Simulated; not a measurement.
# TlRh4: a trial structure relaxed

The task: take a trial cell of TlRh4 to zero force and stress.

Computed with an electronic-structure code (DFT PBE, scalar-relativistic, plane waves, PAW, unless a step's input says otherwise).

### 1 The starting structure

Symmetry: I-43m, No. 217, cubic system. Conventional cell: a = 5.826 Å, b = 5.826 Å, c = 5.826 Å, α = 90.00°, β = 90.00°, γ = 90.00°. Around Tl (site symmetry -43m) lie 4 Rh at 1.86 Å. Around Rh (site symmetry 3m) lie 1 Tl at 1.86 Å.

As a file:

```cif
data_structure
_symmetry_space_group_name_H-M 'P 1'
_symmetry_Int_Tables_number 1
_cell_length_a 5.0451
_cell_length_b 5.0451
_cell_length_c 5.0451
_cell_angle_alpha 109.471
_cell_angle_beta 109.471
_cell_angle_gamma 109.471
_cell_volume 98.85
loop_
_atom_site_label
_atom_site_type_symbol
_atom_site_fract_x
_atom_site_fract_y
_atom_site_fract_z
_atom_site_occupancy
Tl1 Tl 0.00000 0.00000 0.00000 1
Rh1 Rh 0.00000 0.63058 0.00000 1
Rh2 Rh 0.36942 0.36942 0.36942 1
Rh3 Rh 0.00000 0.00000 0.63058 1
Rh4 Rh 0.63058 0.00000 0.00000 1
```

A structure generator made this guess: species swapped into a database cell of GeF4 (I-43m, No. 217), with Tl on the Ge sites and Rh on the F sites. Its size is a rough estimate.

### 2 A first look at the guess

input.yaml reads:

```yaml
crystal:
  lattice:
    - [-2.91277272, 2.91277272, 2.91277272]
    - [2.91277272, -2.91277272, 2.91277272]
    - [2.91277272, 2.91277272, -2.91277272]
  atoms:
    - { symbol: Tl, position: [0.0, 0.0, 0.0] }
    - { symbol: Rh, position: [0.0, 0.63058078, 0.0] }
    - { symbol: Rh, position: [0.36941922, 0.36941922, 0.36941922] }
    - { symbol: Rh, position: [0.0, 0.0, 0.63058078] }
    - { symbol: Rh, position: [0.63058078, 0.0, 0.0] }
basis:
  ecutwfc: 420
kpoints:
  mp_grid: { grid: [4, 4, 4] }
hamiltonian:
  xc: pbe
scf:
  occupations: { method: gaussian, width: 0.1 }
  lower_state_search: "off"
output:
  forces: true
  stress: true
  eigenvalues: true
```

Run with:

```bash
$ dft run input.yaml --threads 1 --pin off --max-ram 2560MiB --backend cpu --events-out ev --progress --plain --runs-dir out
```

Standard output, shortened:

```text
Warning: RAYON_NUM_THREADS=1 ignored (pool sized by the plan → 1); use --threads N
[...]
Pseudopotentials: kind: paw
Pseudopotential: Tl, paw, valence charge 13, recommended cutoff 420 eV (normal), Tl.paw
Pseudopotential: Rh, paw, valence charge 17, recommended cutoff 420 eV (normal), Rh.paw
Functional definition: PBE
[...]
Crystal: 5 atoms, lattice volume = 98.851 Å³
Basis set: ecut = 420 eV, 1961 PW (Γ), exchange–correlation on 72×72×72 points (8 copies of the dense FFT grid, shifted against one another)
Bands: 49, of which v1, the nominal top of the filled ones, is band 41 counted from 1 (40 counted from 0)
Symmetry: 24 space group operations
Space group: I-43m (ITA 217), of the structure as read, at distance tolerance 4.6e-5 Å
[...]
SCF converged after 9 iterations
Free energy (F): -37017.411844 eV
[...]
E sigma→0 (E₀):  -37017.388974 eV
Entropy (-TS):   -0.045740 eV (-9.148 meV/atom)
Fermi energy:    13.920527 eV
[...]
--- Forces (eV/Å), atoms counted from 1 ---
  atom   1  Tl    -0.00000000    -0.00000000     0.00000000
  atom   2  Rh   -20.42089880    20.42089880   -20.42089880
  atom   3  Rh    20.42089880    20.42089880    20.42089880
  atom   4  Rh   -20.42089880   -20.42089880    20.42089880
  atom   5  Rh    20.42089880   -20.42089880   -20.42089880
[...]
--- Stress (GPa, compression-positive) ---
      127.202056      -0.000000       0.000000
       -0.000000     127.202056      -0.000000
        0.000000      -0.000000     127.202056
  P = ⅓ Tr σ = 127.2021 GPa (1272.021 kbar)
--- Band table (eV; the first three rows and the last of 8) ---
[...]
```

It took 4.4 s on 1 thread of Intel Xeon Platinum 8488C (Sapphire Rapids), shared host; peak memory 0.38 GiB.

From the probe: pressure 127.2 GPa, largest force 35.37 eV/Å, gap on this mesh none (metal). A guess like this is first relaxed loosely on the coarse mesh.

(Part 1 of 4 ends here.)
